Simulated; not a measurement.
**LiSe+ (singlet): PBE, BLYP, r2SCAN, B97M-V, PBE0, B3LYP, wB97M-V, B2PLYP over vertical gaps between states, def2-QZVPP**

Aim: run LiSe+ (singlet) with these functionals over vertical gaps between states, and hold them against the top wave-function level at the same points.

Program: an electronic-structure code, Gaussian basis. Level of theory: def2-QZVPP, all electrons in the functionals, frozen cores in the correlation of double hybrids and RPA. These are calculated values, not measurements.

To be run: PBE, BLYP, r2SCAN, B97M-V, PBE0, B3LYP, wB97M-V, B2PLYP, at charge 1, singlet; charge 1, triplet.

4 further runs of the same task are left out: 4 set aside as unsound or not needed.

## 1. The system

The geometry is a PBE0/def2-TZVP stationary point (not a proven minimum). No spin-orbit coupling is included. The filled d shell of Se may be among the frozen orbitals whatever the setting's name suggests; the logs give the count.

2 atoms, charge 1, spin multiplicity 1.

Atoms are counted from 1 here; the program's logs count them from 0.

Bond lengths: Se1–Li2 2.561 Å.

No dispersion term is added; B97M-V, wB97M-V hold VV10 nonlocal correlation. B3LYP takes the VWN-RPA correlation.

The geometry shown and the zero of energy belong to the point charge 1, singlet. The yardstick, RCCSD(T), and other wave-function levels (R restricted, U unrestricted, valence and pair active spaces) come from earlier runs.

## 2. PBE, charge 1, singlet

File in.yaml:

```yaml
crystal:
  periodic: [false, false, false]
  atoms:
    - {symbol: Se, position_ang: [0.000000, 0.000000, 0.000000]}
    - {symbol: Li, position_ang: [0.000000, 0.000000, 2.560600]}
basis:
  gaussian: {orbitals: "def2-QZVPP.json"}
total_charge: 1
magnetization: {spin_polarized: true, initial_magnetization: 0}
hamiltonian: {xc: {name: PBE}}
output: {orbitals: {seedname: orbitals}}
```

The run is started by

```sh
> dft run in.yaml --threads 1 --pin off --events-out ev --progress --plain --max-ram 2393MiB
```

Log:

```text
Functional definition: PBE
  name "PBE"
  cite "Perdew, Burke & Ernzerhof, Phys. Rev. Lett. 77, 3865 (1996) doi:10.1103/PhysRevLett.77.3865"
  parent pbe
  parameter kappa = 0.804
  parameter beta = 0.06672455060314922
  exchange = pbe_x(kappa = kappa, mu = beta*pi^2/3)
  correlation = pbe_c(beta = beta)
663 factors; their error is unknown
mean field evaluation 1: about -65534.3028 eV, gradient 1.8e1 eV
mean field evaluation 2: about -65534.4635 eV, gradient 2.5e1 eV
mean field evaluation 4: about -65536.0097 eV, gradient 8.2e0 eV
mean field evaluation 8: about -65536.1235 eV, gradient 5.6e0 eV
mean field evaluation 16: about -65537.4293 eV, gradient 1.5e-1 eV
mean field evaluation 32: about -65537.2273 eV, gradient 6.3e0 eV
mean field evaluation 64: about -65536.9799 eV, gradient 7.3e0 eV
mean field evaluation 96: about -65537.2329 eV, gradient 5.7e0 eV
mean field evaluation 128: about -65536.8050 eV, gradient 6.5e0 eV
mean field -65537.42927265 eV, -2408.4561029048 hartree, gradient 8.2e-6 eV, S^2 1.005850; 13 other end points of the search recorded, 0 dependent functions left out
reference -65537.42930326 eV, -2408.4561040299 hartree; 18, 18 occupied and 106, 106 virtual orbitals, 663 factors
Total energy: -65537.42930326 eV, -2408.4561040299 hartree
```

Wall time 27 s (1 thread of Arm Neoverse V1, shared host).

From the report: ⟨S²⟩ of the determinant 1.006 (pure singlet: 0.00). The determinant is far from a pure spin state, so its energy mixes those of several spin states (harmless only where they are near-degenerate, as at dissociation).

## 3. PBE, charge 1, triplet

in.yaml, as its differences from that of step 2:

```diff
@@ -8,3 +8,3 @@
 total_charge: 1
-magnetization: {spin_polarized: true, initial_magnetization: 0}
+magnetization: {spin_polarized: true, initial_magnetization: 2}
 hamiltonian: {xc: {name: PBE}}
```

Same command.

Log:

```text
Functional definition: PBE
  name "PBE"
  cite "Perdew, Burke & Ernzerhof, Phys. Rev. Lett. 77, 3865 (1996) doi:10.1103/PhysRevLett.77.3865"
  parent pbe
  parameter kappa = 0.804
  parameter beta = 0.06672455060314922
  exchange = pbe_x(kappa = kappa, mu = beta*pi^2/3)
  correlation = pbe_c(beta = beta)
663 factors; their error is unknown
mean field evaluation 1: about -65536.0479 eV, gradient 1.7e1 eV
mean field evaluation 2: about -65536.3338 eV, gradient 2.3e1 eV
mean field evaluation 4: about -65537.8254 eV, gradient 3.3e-1 eV
mean field evaluation 8: about -65537.8074 eV, gradient 1.6e-1 eV
mean field evaluation 16: about -65536.7970 eV, gradient 6.9e0 eV
mean field evaluation 32: about -65537.1264 eV, gradient 8.4e-1 eV
mean field -65537.80745313 eV, -2408.4700007813 hartree, gradient 3.4e-5 eV, S^2 2.003625; 5 other end points of the search recorded, 0 dependent functions left out
reference -65537.80748499 eV, -2408.4700019518 hartree; 19, 17 occupied and 105, 107 virtual orbitals, 663 factors
Total energy: -65537.80748499 eV, -2408.4700019518 hartree
```

Wall time 9 s (1 thread of Arm Neoverse V1, shared host).

From the report: ⟨S²⟩ of the determinant 2.004 (pure triplet: 2.00).

From charge 1, singlet: -36.5 kJ/mol.

## 4. BLYP, charge 1, singlet

in.yaml, as its differences from that of step 3:

```diff
@@ -8,4 +8,3 @@
 total_charge: 1
-magnetization: {spin_polarized: true, initial_magnetization: 2}
-hamiltonian: {xc: {name: PBE}}
-output: {orbitals: {seedname: orbitals}}
+magnetization: {spin_polarized: true, initial_magnetization: 0}
+hamiltonian: {xc: {name: BLYP}}
```

Same command.

Log (excerpt; [...] marks lines left out):

```text
Functional definition: BLYP
  name "BLYP"
  cite "Becke, Phys. Rev. A 38, 3098 (1988) doi:10.1103/PhysRevA.38.3098"
  cite "Lee, Yang & Parr, Phys. Rev. B 37, 785 (1988) doi:10.1103/PhysRevB.37.785"
[...]
663 factors; their error is unknown
[...]
mean field -65549.11971289 eV, -2408.8857186595 hartree, gradient 9.6e-6 eV, S^2 1.004227; 13 other end points of the search recorded, 0 dependent functions left out
reference -65549.11994781 eV, -2408.8857272926 hartree; 18, 18 occupied and 106, 106 virtual orbitals, 663 factors
Total energy: -65549.11994781 eV, -2408.8857272926 hartree
```

It took 29 s on 1 thread of Arm Neoverse V1, shared host.

From the report: ⟨S²⟩ of the determinant 1.004 (pure singlet: 0.00). The determinant is far from a pure spin state, so its energy mixes those of several spin states (harmless only where they are near-degenerate, as at dissociation).

## 5. BLYP, charge 1, triplet

in.yaml, as its differences from that of step 4:

```diff
@@ -8,3 +8,3 @@
 total_charge: 1
-magnetization: {spin_polarized: true, initial_magnetization: 0}
+magnetization: {spin_polarized: true, initial_magnetization: 2}
 hamiltonian: {xc: {name: BLYP}}
```

Launched as before.

Log:

```text
Functional definition: BLYP
  name "BLYP"
  cite "Becke, Phys. Rev. A 38, 3098 (1988) doi:10.1103/PhysRevA.38.3098"
  cite "Lee, Yang & Parr, Phys. Rev. B 37, 785 (1988) doi:10.1103/PhysRevB.37.785"
  parameter beta = 0.0042
  parameter a = 0.04918
  parameter b = 0.132
  parameter c = 0.2533
  parameter d = 0.349
  exchange = b88_x(beta = beta)
  correlation = lyp_c(a = a, b = b, c = c, d = d)
663 factors; their error is unknown
mean field evaluation 1: about -65547.5069 eV, gradient 1.8e1 eV
mean field evaluation 2: about -65547.5308 eV, gradient 2.5e1 eV
mean field evaluation 4: about -65549.4390 eV, gradient 3.8e-1 eV
mean field evaluation 8: about -65549.4207 eV, gradient 1.6e-1 eV
mean field evaluation 16: about -65548.4524 eV, gradient 6.6e0 eV
mean field evaluation 32: about -65548.7489 eV, gradient 8.3e-1 eV
mean field -65549.42076756 eV, -2408.8967822146 hartree, gradient 2.5e-5 eV, S^2 2.002694; 5 other end points of the search recorded, 0 dependent functions left out
reference -65549.42100514 eV, -2408.8967909457 hartree; 19, 17 occupied and 105, 107 virtual orbitals, 663 factors
Total energy: -65549.42100514 eV, -2408.8967909457 hartree
```

It took 9.5 s on 1 thread of Arm Neoverse V1, shared host.

From the report: ⟨S²⟩ of the determinant 2.003 (pure triplet: 2.00).

From charge 1, singlet: -29.0 kJ/mol.

## 6. r2SCAN, charge 1, singlet

in.yaml, as its differences from that of step 5:

```diff
@@ -8,3 +8,3 @@
 total_charge: 1
-magnetization: {spin_polarized: true, initial_magnetization: 2}
-hamiltonian: {xc: {name: BLYP}}
+magnetization: {spin_polarized: true, initial_magnetization: 0}
+hamiltonian: {xc: {name: r2SCAN}}
```

Same command.

Log (excerpt; [...] marks lines left out):

```text
Functional definition: r2SCAN
  name "r2SCAN"
  cite "Furness, Kaplan, Ning, Perdew & Sun, J. Phys. Chem. Lett. 11, 8208 (2020) doi:10.1021/acs.jpclett.0c02405"
  cite "Furness, Kaplan, Ning, Perdew & Sun, J. Phys. Chem. Lett. 11, 9248 (2020) doi:10.1021/acs.jpclett.0c03077"
  parent r2scan
[...]
663 factors; their error is unknown
[...]
mean field -65547.49390817 eV, -2408.8259714381 hartree, gradient 8.4e-6 eV, S^2 1.012237; 9 other end points of the search recorded, 0 dependent functions left out
reference -65547.49391937 eV, -2408.8259718496 hartree; 18, 18 occupied and 106, 106 virtual orbitals, 663 factors
Total energy: -65547.49391937 eV, -2408.8259718496 hartree
```

Wall time 61 s (1 thread of Arm Neoverse V1, shared host); peak memory 0.27 GiB.

From the report: ⟨S²⟩ of the determinant 1.012 (pure singlet: 0.00). The determinant is far from a pure spin state, so its energy mixes those of several spin states (harmless only where they are near-degenerate, as at dissociation).

## 7. r2SCAN, charge 1, triplet

in.yaml, as its differences from that of step 6:

```diff
@@ -8,3 +8,3 @@
 total_charge: 1
-magnetization: {spin_polarized: true, initial_magnetization: 0}
+magnetization: {spin_polarized: true, initial_magnetization: 2}
 hamiltonian: {xc: {name: r2SCAN}}
```

Same command.

Log (excerpt; [...] marks lines left out):

```text
Functional definition: r2SCAN
  name "r2SCAN"
  cite "Furness, Kaplan, Ning, Perdew & Sun, J. Phys. Chem. Lett. 11, 8208 (2020) doi:10.1021/acs.jpclett.0c02405"
  cite "Furness, Kaplan, Ning, Perdew & Sun, J. Phys. Chem. Lett. 11, 9248 (2020) doi:10.1021/acs.jpclett.0c03077"
  parent r2scan
[...]
663 factors; their error is unknown
[...]
mean field -65547.85258897 eV, -2408.8391527146 hartree, gradient 4.0e-5 eV, S^2 2.006373; 5 other end points of the search recorded, 0 dependent functions left out
reference -65547.85260030 eV, -2408.8391531306 hartree; 19, 17 occupied and 105, 107 virtual orbitals, 663 factors
Total energy: -65547.85260030 eV, -2408.8391531306 hartree
```

Wall time 20 s (1 thread of Arm Neoverse V1, shared host).

From the report: ⟨S²⟩ of the determinant 2.006 (pure triplet: 2.00).

From charge 1, singlet: -34.6 kJ/mol.

## 8. B97M-V, charge 1, singlet

in.yaml, as its differences from that of step 7:

```diff
@@ -8,3 +8,3 @@
 total_charge: 1
-magnetization: {spin_polarized: true, initial_magnetization: 2}
-hamiltonian: {xc: {name: r2SCAN}}
+magnetization: {spin_polarized: true, initial_magnetization: 0}
+hamiltonian: {xc: {name: B97M-V}}
```

Same command.

Log (excerpt; [...] marks lines left out):

```text
Functional definition: B97M-V
  name "B97M-V"
  cite "Mardirossian & Head-Gordon, J. Chem. Phys. 142, 074111 (2015) doi:10.1063/1.4907719"
  cite "Becke, J. Chem. Phys. 107, 8554 (1997) doi:10.1063/1.475007"
  cite "Vydrov & Van Voorhis, J. Chem. Phys. 133, 244103 (2010) doi:10.1063/1.3521275"
  # Of w^i u^j: cxij and so on, Table III.
[...]
  gx(w, u) = cx00 + cx01*u + cx02*u^2 + (cx10 + cx11*u)*w
  gss(w, u) = css00 + css02*u^2 + css10*w + (css32*w^3 + css42*w^4)*u^2
  gos(w, u) = cos00 + cos01*u + cos03*u^3 + cos10*w + cos32*w^3*u^2
[...]
      + integral(e_c_pw_mod_opposite_spin*gos(b97_w_opposite, b97_u_opposite)) + vv10(b, c)
663 factors; their error is unknown
[...]
mean field -65536.60208395 eV, -2408.4257042808 hartree, gradient 3.4e-5 eV, S^2 1.008908; 9 other end points of the search recorded, 0 dependent functions left out
reference -65536.60212723 eV, -2408.4257058714 hartree; 18, 18 occupied and 106, 106 virtual orbitals, 663 factors
Total energy: -65536.60212723 eV, -2408.4257058714 hartree
```

It took 88 s on 1 thread of Arm Neoverse V1, shared host; peak memory 0.34 GiB.

From the report: ⟨S²⟩ of the determinant 1.009 (pure singlet: 0.00). The determinant is far from a pure spin state, so its energy mixes those of several spin states (harmless only where they are near-degenerate, as at dissociation).

## 9. B97M-V, charge 1, triplet

in.yaml, as its differences from that of step 8:

```diff
@@ -8,3 +8,3 @@
 total_charge: 1
-magnetization: {spin_polarized: true, initial_magnetization: 0}
+magnetization: {spin_polarized: true, initial_magnetization: 2}
 hamiltonian: {xc: {name: B97M-V}}
```

The command is unchanged.

Log (excerpt; [...] marks lines left out):

```text
Functional definition: B97M-V
  name "B97M-V"
  cite "Mardirossian & Head-Gordon, J. Chem. Phys. 142, 074111 (2015) doi:10.1063/1.4907719"
  cite "Becke, J. Chem. Phys. 107, 8554 (1997) doi:10.1063/1.475007"
  cite "Vydrov & Van Voorhis, J. Chem. Phys. 133, 244103 (2010) doi:10.1063/1.3521275"
  # Of w^i u^j: cxij and so on, Table III.
[...]
  gx(w, u) = cx00 + cx01*u + cx02*u^2 + (cx10 + cx11*u)*w
  gss(w, u) = css00 + css02*u^2 + css10*w + (css32*w^3 + css42*w^4)*u^2
  gos(w, u) = cos00 + cos01*u + cos03*u^3 + cos10*w + cos32*w^3*u^2
[...]
      + integral(e_c_pw_mod_opposite_spin*gos(b97_w_opposite, b97_u_opposite)) + vv10(b, c)
663 factors; their error is unknown
[...]
mean field -65537.02024708 eV, -2408.4410714925 hartree, gradient 2.5e-5 eV, S^2 2.005828; 5 other end points of the search recorded, 0 dependent functions left out
reference -65537.02029164 eV, -2408.4410731299 hartree; 19, 17 occupied and 105, 107 virtual orbitals, 663 factors
Total energy: -65537.02029164 eV, -2408.4410731299 hartree
```

Run time: 31 s. Hardware: 1 thread of Arm Neoverse V1, shared host; peak memory 0.29 GiB.

From the report: ⟨S²⟩ of the determinant 2.006 (pure triplet: 2.00).

From charge 1, singlet: -40.3 kJ/mol.

## 10. PBE0, charge 1, singlet

in.yaml, as its differences from that of step 9:

```diff
@@ -8,3 +8,4 @@
 total_charge: 1
-magnetization: {spin_polarized: true, initial_magnetization: 2}
-hamiltonian: {xc: {name: B97M-V}}
+magnetization: {spin_polarized: true, initial_magnetization: 0}
+hamiltonian: {xc: {name: PBE0}}
+output: {orbitals: {seedname: orbitals}}
```

The command is unchanged.

Log:

```text
Functional definition: PBE0
  name "PBE0"
  cite "Adamo & Barone, J. Chem. Phys. 110, 6158 (1999) doi:10.1063/1.478522"
  cite "Perdew, Burke & Ernzerhof, Phys. Rev. Lett. 77, 3865 (1996) doi:10.1103/PhysRevLett.77.3865"
  parent pbe
  parameter a = 0.25
  parameter kappa = 0.804
  parameter beta = 0.06672455060314922
  exchange = (1 - a)*pbe_x(kappa = kappa, mu = beta*pi^2/3) + a*exact_x
  correlation = pbe_c(beta = beta)
725 factors; their error is unknown
mean field evaluation 1: about -65536.8818 eV, gradient 1.6e1 eV
mean field evaluation 2: about -65537.5986 eV, gradient 1.8e1 eV
mean field evaluation 4: about -65538.1870 eV, gradient 1.7e-1 eV
mean field evaluation 8: about -65538.3756 eV, gradient 1.8e-1 eV
mean field evaluation 16: about -65538.5895 eV, gradient 1.5e0 eV
mean field evaluation 32: about -65539.1651 eV, gradient 1.3e0 eV
mean field -65539.65760823 eV, -2408.5379927268 hartree, gradient 2.4e-5 eV, S^2 1.008944; 6 other end points of the search recorded, 0 dependent functions left out
reference -65539.65763069 eV, -2408.5379935523 hartree; 18, 18 occupied and 106, 106 virtual orbitals, 725 factors
Total energy: -65539.65763069 eV, -2408.5379935523 hartree
```

It took 15 s on 1 thread of Arm Neoverse V1, shared host.

From the report: ⟨S²⟩ of the determinant 1.009 (pure singlet: 0.00). The determinant is far from a pure spin state, so its energy mixes those of several spin states (harmless only where they are near-degenerate, as at dissociation).

## 11. PBE0, charge 1, triplet

in.yaml, as its differences from that of step 10:

```diff
@@ -8,3 +8,3 @@
 total_charge: 1
-magnetization: {spin_polarized: true, initial_magnetization: 0}
+magnetization: {spin_polarized: true, initial_magnetization: 2}
 hamiltonian: {xc: {name: PBE0}}
```

Launched as before.

Log:

```text
Functional definition: PBE0
  name "PBE0"
  cite "Adamo & Barone, J. Chem. Phys. 110, 6158 (1999) doi:10.1063/1.478522"
  cite "Perdew, Burke & Ernzerhof, Phys. Rev. Lett. 77, 3865 (1996) doi:10.1103/PhysRevLett.77.3865"
  parent pbe
  parameter a = 0.25
  parameter kappa = 0.804
  parameter beta = 0.06672455060314922
  exchange = (1 - a)*pbe_x(kappa = kappa, mu = beta*pi^2/3) + a*exact_x
  correlation = pbe_c(beta = beta)
725 factors; their error is unknown
mean field evaluation 1: about -65538.6309 eV, gradient 1.6e1 eV
mean field evaluation 2: about -65539.3471 eV, gradient 1.7e1 eV
mean field evaluation 4: about -65539.8631 eV, gradient 2.1e-1 eV
mean field evaluation 8: about -65540.0525 eV, gradient 7.6e-3 eV
mean field evaluation 16: about -65539.5426 eV, gradient 5.0e0 eV
mean field -65540.05249724 eV, -2408.5525046305 hartree, gradient 2.6e-5 eV, S^2 2.004791; 1 other end points of the search recorded, 0 dependent functions left out
reference -65540.05252057 eV, -2408.5525054877 hartree; 19, 17 occupied and 105, 107 virtual orbitals, 725 factors
Total energy: -65540.05252057 eV, -2408.5525054877 hartree
```

Wall time 4.8 s (1 thread of Arm Neoverse V1, shared host).

From the report: ⟨S²⟩ of the determinant 2.005 (pure triplet: 2.00).

From charge 1, singlet: -38.1 kJ/mol.

## 12. B3LYP, charge 1, singlet

in.yaml, as its differences from that of step 11:

```diff
@@ -8,4 +8,3 @@
 total_charge: 1
-magnetization: {spin_polarized: true, initial_magnetization: 2}
-hamiltonian: {xc: {name: PBE0}}
-output: {orbitals: {seedname: orbitals}}
+magnetization: {spin_polarized: true, initial_magnetization: 0}
+hamiltonian: {xc: {name: B3LYP}}
```

Same command.

Log (excerpt; [...] marks lines left out):

```text
Functional definition: B3LYP
  name "B3LYP"
  cite "Stephens, Devlin, Chabalowski & Frisch, J. Phys. Chem. 98, 11623 (1994) doi:10.1021/j100096a001"
  cite "Becke, Phys. Rev. A 38, 3098 (1988) doi:10.1103/PhysRevA.38.3098"
  cite "Lee, Yang & Parr, Phys. Rev. B 37, 785 (1988) doi:10.1103/PhysRevB.37.785"
  cite "Vosko, Wilk & Nusair, Can. J. Phys. 58, 1200 (1980) doi:10.1139/p80-159"
[...]
718 factors; their error is unknown
[...]
mean field -65549.12788822 eV, -2408.8860190972 hartree, gradient 1.5e-5 eV, S^2 1.006062; 9 other end points of the search recorded, 0 dependent functions left out
reference -65549.12806202 eV, -2408.8860254846 hartree; 18, 18 occupied and 106, 106 virtual orbitals, 718 factors
Total energy: -65549.12806202 eV, -2408.8860254846 hartree
```

Run time: 30 s. Hardware: 1 thread of Arm Neoverse V1, shared host; peak memory 0.31 GiB.

From the report: ⟨S²⟩ of the determinant 1.006 (pure singlet: 0.00). The determinant is far from a pure spin state, so its energy mixes those of several spin states (harmless only where they are near-degenerate, as at dissociation).

## 13. B3LYP, charge 1, triplet

in.yaml, as its differences from that of step 12:

```diff
@@ -8,3 +8,3 @@
 total_charge: 1
-magnetization: {spin_polarized: true, initial_magnetization: 0}
+magnetization: {spin_polarized: true, initial_magnetization: 2}
 hamiltonian: {xc: {name: B3LYP}}
```

The command is unchanged.

Log (excerpt; [...] marks lines left out):

```text
Functional definition: B3LYP
  name "B3LYP"
  cite "Stephens, Devlin, Chabalowski & Frisch, J. Phys. Chem. 98, 11623 (1994) doi:10.1021/j100096a001"
  cite "Becke, Phys. Rev. A 38, 3098 (1988) doi:10.1103/PhysRevA.38.3098"
  cite "Lee, Yang & Parr, Phys. Rev. B 37, 785 (1988) doi:10.1103/PhysRevB.37.785"
  cite "Vosko, Wilk & Nusair, Can. J. Phys. 58, 1200 (1980) doi:10.1139/p80-159"
[...]
718 factors; their error is unknown
[...]
mean field -65549.45215088 eV, -2408.8979355305 hartree, gradient 2.0e-5 eV, S^2 2.003365; 1 other end points of the search recorded, 0 dependent functions left out
reference -65549.45232670 eV, -2408.8979419915 hartree; 19, 17 occupied and 105, 107 virtual orbitals, 718 factors
Total energy: -65549.45232670 eV, -2408.8979419915 hartree
```

Wall time 5.5 s (1 thread of Arm Neoverse V1, shared host).

From the report: ⟨S²⟩ of the determinant 2.003 (pure triplet: 2.00).

From charge 1, singlet: -31.3 kJ/mol.

## 14. wB97M-V, charge 1, singlet

in.yaml, as its differences from that of step 13:

```diff
@@ -8,3 +8,4 @@
 total_charge: 1
-magnetization: {spin_polarized: true, initial_magnetization: 2}
-hamiltonian: {xc: {name: B3LYP}}
+magnetization: {spin_polarized: true, initial_magnetization: 0}
+hamiltonian: {xc: {name: wB97M-V}}
+output: {orbitals: {seedname: orbitals}}
```

Same command.

Log (excerpt; [...] marks lines left out):

```text
Functional definition: wB97M-V
  name "wB97M-V"
  cite "Mardirossian & Head-Gordon, J. Chem. Phys. 144, 214110 (2016) doi:10.1063/1.4952647"
  cite "Becke, J. Chem. Phys. 107, 8554 (1997) doi:10.1063/1.475007"
  cite "Vydrov & Van Voorhis, J. Chem. Phys. 133, 244103 (2010) doi:10.1063/1.3521275"
  # Of w^i u^j: cxij and so on, Table III.
[...]
  gx(w, u) = 1 - cx + cx01*u + cx10*w
  gss(w, u) = css00 + css04*u^4 + css10*w + css20*w^2 + css43*w^4*u^3
  gos(w, u) = cos00 + cos10*w + (cos20 + cos21*u)*w^2 + (cos60 + cos61*u)*w^6
[...]
      + integral(e_c_pw_mod_opposite_spin*gos(b97_w_opposite, b97_u_opposite)) + vv10(b, c)
700 factors; their error is unknown
172 factors; integrals over basis functions are off by at most 1.0e-4 eV
[...]
mean field -65544.11423340 eV, -2408.7017706813 hartree, gradient 1.0e-5 eV, S^2 1.005323; 5 other end points of the search recorded, 0 dependent functions left out
reference -65544.11426792 eV, -2408.7017719498 hartree; 18, 18 occupied and 106, 106 virtual orbitals, 700 factors
Total energy: -65544.11426792 eV, -2408.7017719498 hartree
```

It took 57 s on 1 thread of Arm Neoverse V1, shared host; peak memory 0.45 GiB.

From the report: ⟨S²⟩ of the determinant 1.005 (pure singlet: 0.00). The determinant is far from a pure spin state, so its energy mixes those of several spin states (harmless only where they are near-degenerate, as at dissociation).

[end of part 1 of 2]
